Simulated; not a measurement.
## Molecular dynamics of Na7Te4O12, charge -1

input.yaml

```yaml
accuracy: low
crystal:
  lattice:
    - [5.016479, 0.0, 0.0]
    - [0.0, 10.38974, 0.0]
    - [-0.246224, 0.0, 6.930509]
  atoms:
    - { symbol: Na, position: [0.79409877, 0.43139289, 0.89210446] }
    - { symbol: Na, position: [0.23909699, 0.93001781, 0.56777209] }
    - { symbol: Na, position: [0.23465673, 0.58974362, 0.13624427] }
    - { symbol: Na, position: [0.75270584, 0.07398785, 0.3840421] }
    - { symbol: Na, position: [0.23905552, 0.25756273, 0.61959946] }
    - { symbol: Na, position: [0.75086045, 0.74229765, 0.37653951] }
    - { symbol: Na, position: [0.24932687, 0.24239824, 0.12569021] }
    - { symbol: Te, position: [0.76793938, 0.07913162, 0.85449914] }
    - { symbol: Te, position: [0.29269241, 0.58653694, 0.66734381] }
    - { symbol: Te, position: [0.25105202, 0.92302463, 0.12104448] }
    - { symbol: Te, position: [0.69541016, 0.4072737, 0.35826983] }
    - { symbol: O, position: [0.80551896, 0.23115136, 0.71011266] }
    - { symbol: O, position: [0.26743396, 0.69927237, 0.89298322] }
    - { symbol: O, position: [0.15093539, 0.78794792, 0.29428075] }
    - { symbol: O, position: [0.71418918, 0.28135819, 0.15080863] }
    - { symbol: O, position: [0.26842281, 0.43928994, 0.81635606] }
    - { symbol: O, position: [0.79099653, 0.96418492, 0.63560509] }
    - { symbol: O, position: [0.75078494, 0.55795784, 0.20853432] }
    - { symbol: O, position: [0.21398628, 0.05425244, 0.31475916] }
    - { symbol: O, position: [0.38987224, 0.10704561, 0.8377831] }
    - { symbol: O, position: [0.65955257, 0.59540044, 0.62704725] }
    - { symbol: O, position: [0.61759417, 0.90166383, 0.1516284] }
    - { symbol: O, position: [0.30854312, 0.39415104, 0.34113382] }
total_charge: -1
basis:
  ecutwfc: 420.0
kpoints:
  mp_grid: { grid: [2, 1, 1] }
hamiltonian:
  xc: pbe
  dispersion: d3bj
scf:
  occupations: { method: fermi_dirac, width: 0.05 }
  lower_state_search: "off"
md:
  timestep: 1
  n_steps: 400
  ensemble: nve
  temperature: 910.0
  initial_velocities: maxwell_boltzmann
  seed: 879557
```

Launched with:

```bash
$ dft run input.yaml --threads 1 --pin off --max-ram 3072MiB --backend cpu --events-out ev --progress --plain --runs-dir out
```

It goes on from the last frame of an earlier run, with new velocities.

Output, in part (step lines):

```
md step     0: t =     0.00 fs  T =   910.0 K  F+E_penalty+E_count = -45133.67336136 eV  E_kin = 2.587785 eV  conserved = -45131.08557619 eV  (12 SCF iters)
md step     1: t =     1.00 fs  T =   912.3 K  F+E_penalty+E_count = -45133.68003615 eV  E_kin = 2.594394 eV  conserved = -45131.08564208 eV  (8 SCF iters)
md step     2: t =     2.00 fs  T =   913.0 K  F+E_penalty+E_count = -45133.68188092 eV  E_kin = 2.596191 eV  conserved = -45131.08568949 eV  (8 SCF iters)
md step     3: t =     3.00 fs  T =   911.7 K  F+E_penalty+E_count = -45133.67822345 eV  E_kin = 2.592510 eV  conserved = -45131.08571387 eV  (8 SCF iters)
md step     4: t =     4.00 fs  T =   908.3 K  F+E_penalty+E_count = -45133.66873729 eV  E_kin = 2.583025 eV  conserved = -45131.08571219 eV  (8 SCF iters)
md step     5: t =     5.00 fs  T =   903.0 K  F+E_penalty+E_count = -45133.65348603 eV  E_kin = 2.567802 eV  conserved = -45131.08568437 eV  (4 SCF iters)
md step     6: t =     6.00 fs  T =   895.8 K  F+E_penalty+E_count = -45133.63292555 eV  E_kin = 2.547292 eV  conserved = -45131.08563348 eV  (3 SCF iters)
md step     7: t =     7.00 fs  T =   887.0 K  F+E_penalty+E_count = -45133.60786357 eV  E_kin = 2.522299 eV  conserved = -45131.08556425 eV  (3 SCF iters)
[... lines left out ...]
md step   400: t =   400.00 fs  T =   689.6 K  F+E_penalty+E_count = -45133.04635144 eV  E_kin = 1.961115 eV  conserved = -45131.08523654 eV  (9 SCF iters)
```

The steps, from the saved trajectory:

| time (fs) | T (K) | potential energy less start (eV) | conserved less start (meV/atom) |
| --- | --- | --- | --- |
| 0.0 | 910 | 0.000 | 0.00 |
| 13.0 | 823 | 0.247 | 0.02 |
| 26.0 | 682 | 0.649 | 0.03 |
| 39.0 | 690 | 0.626 | 0.02 |
| 52.0 | 757 | 0.436 | 0.01 |
| 65.0 | 627 | 0.805 | 0.02 |
| 78.0 | 605 | 0.868 | 0.01 |
| 91.0 | 603 | 0.872 | 0.02 |
| 104.0 | 703 | 0.590 | 0.01 |
| 117.0 | 774 | 0.388 | 0.03 |
| 130.0 | 853 | 0.163 | -0.01 |
| 143.0 | 688 | 0.631 | 0.03 |
| 156.0 | 694 | 0.616 | 0.02 |
| 169.0 | 837 | 0.208 | 0.00 |
| 182.0 | 826 | 0.240 | 0.01 |
| 195.0 | 754 | 0.445 | 0.02 |
| 208.0 | 784 | 0.359 | 0.01 |
| 221.0 | 730 | 0.512 | 0.02 |
| 234.0 | 719 | 0.542 | 0.00 |
| 247.0 | 680 | 0.654 | 0.03 |
| 260.0 | 769 | 0.400 | 0.01 |
| 273.0 | 760 | 0.426 | 0.02 |
| 286.0 | 750 | 0.456 | -0.01 |
| 299.0 | 645 | 0.755 | 0.04 |
| 312.0 | 745 | 0.471 | 0.02 |
| 325.0 | 794 | 0.330 | 0.02 |
| 338.0 | 862 | 0.138 | 0.01 |
| 351.0 | 937 | -0.078 | -0.01 |
| 364.0 | 807 | 0.294 | 0.04 |
| 377.0 | 802 | 0.306 | 0.00 |
| 390.0 | 701 | 0.596 | 0.02 |

All steps were run. The conserved energy stayed within 0.051 meV per atom of its start (net change 0.015 meV per atom), so the integration is sound. A run of 0.4 ps of so small a system gives no equilibrium averages. Limits of this set-up: coarse k mesh, low accuracy level, charged cell in a uniform background, uncorrected.

Mean squared displacements from the first frame to the last, about the centre of mass: Na 0.16 Å², Te 0.11 Å², O 0.15 Å².

Last frame:

```xyz
23
Lattice="5.0165 0.0000 0.0000 0.0000 10.3897 0.0000 -0.2462 0.0000 6.9305" Properties=species:S:1:pos:R:3
Na 3.551 4.773 6.227
Na 0.920 9.436 4.372
Na 1.186 6.373 0.689
Na 3.291 1.020 2.458
Na 1.143 2.546 4.324
Na 3.666 7.638 2.823
Na 1.069 2.862 0.532
Te 3.719 0.916 5.830
Te 1.130 5.665 4.386
Te 1.258 9.604 1.082
Te 3.634 4.391 2.619
O 3.787 2.382 4.615
O 0.972 7.198 5.459
O 0.861 8.215 2.325
O 4.012 3.128 1.204
O 1.041 4.465 5.870
O 3.512 10.005 4.447
O 3.514 5.908 1.484
O 0.740 0.779 2.091
O 1.790 1.215 6.084
O 2.920 5.875 4.082
O 3.165 9.494 1.202
O 1.777 4.095 2.315
```

The run took 16 min on 1 thread of AMD EPYC 7R13 Processor (Zen 3), on a shared host, peak memory 0.72 GiB.
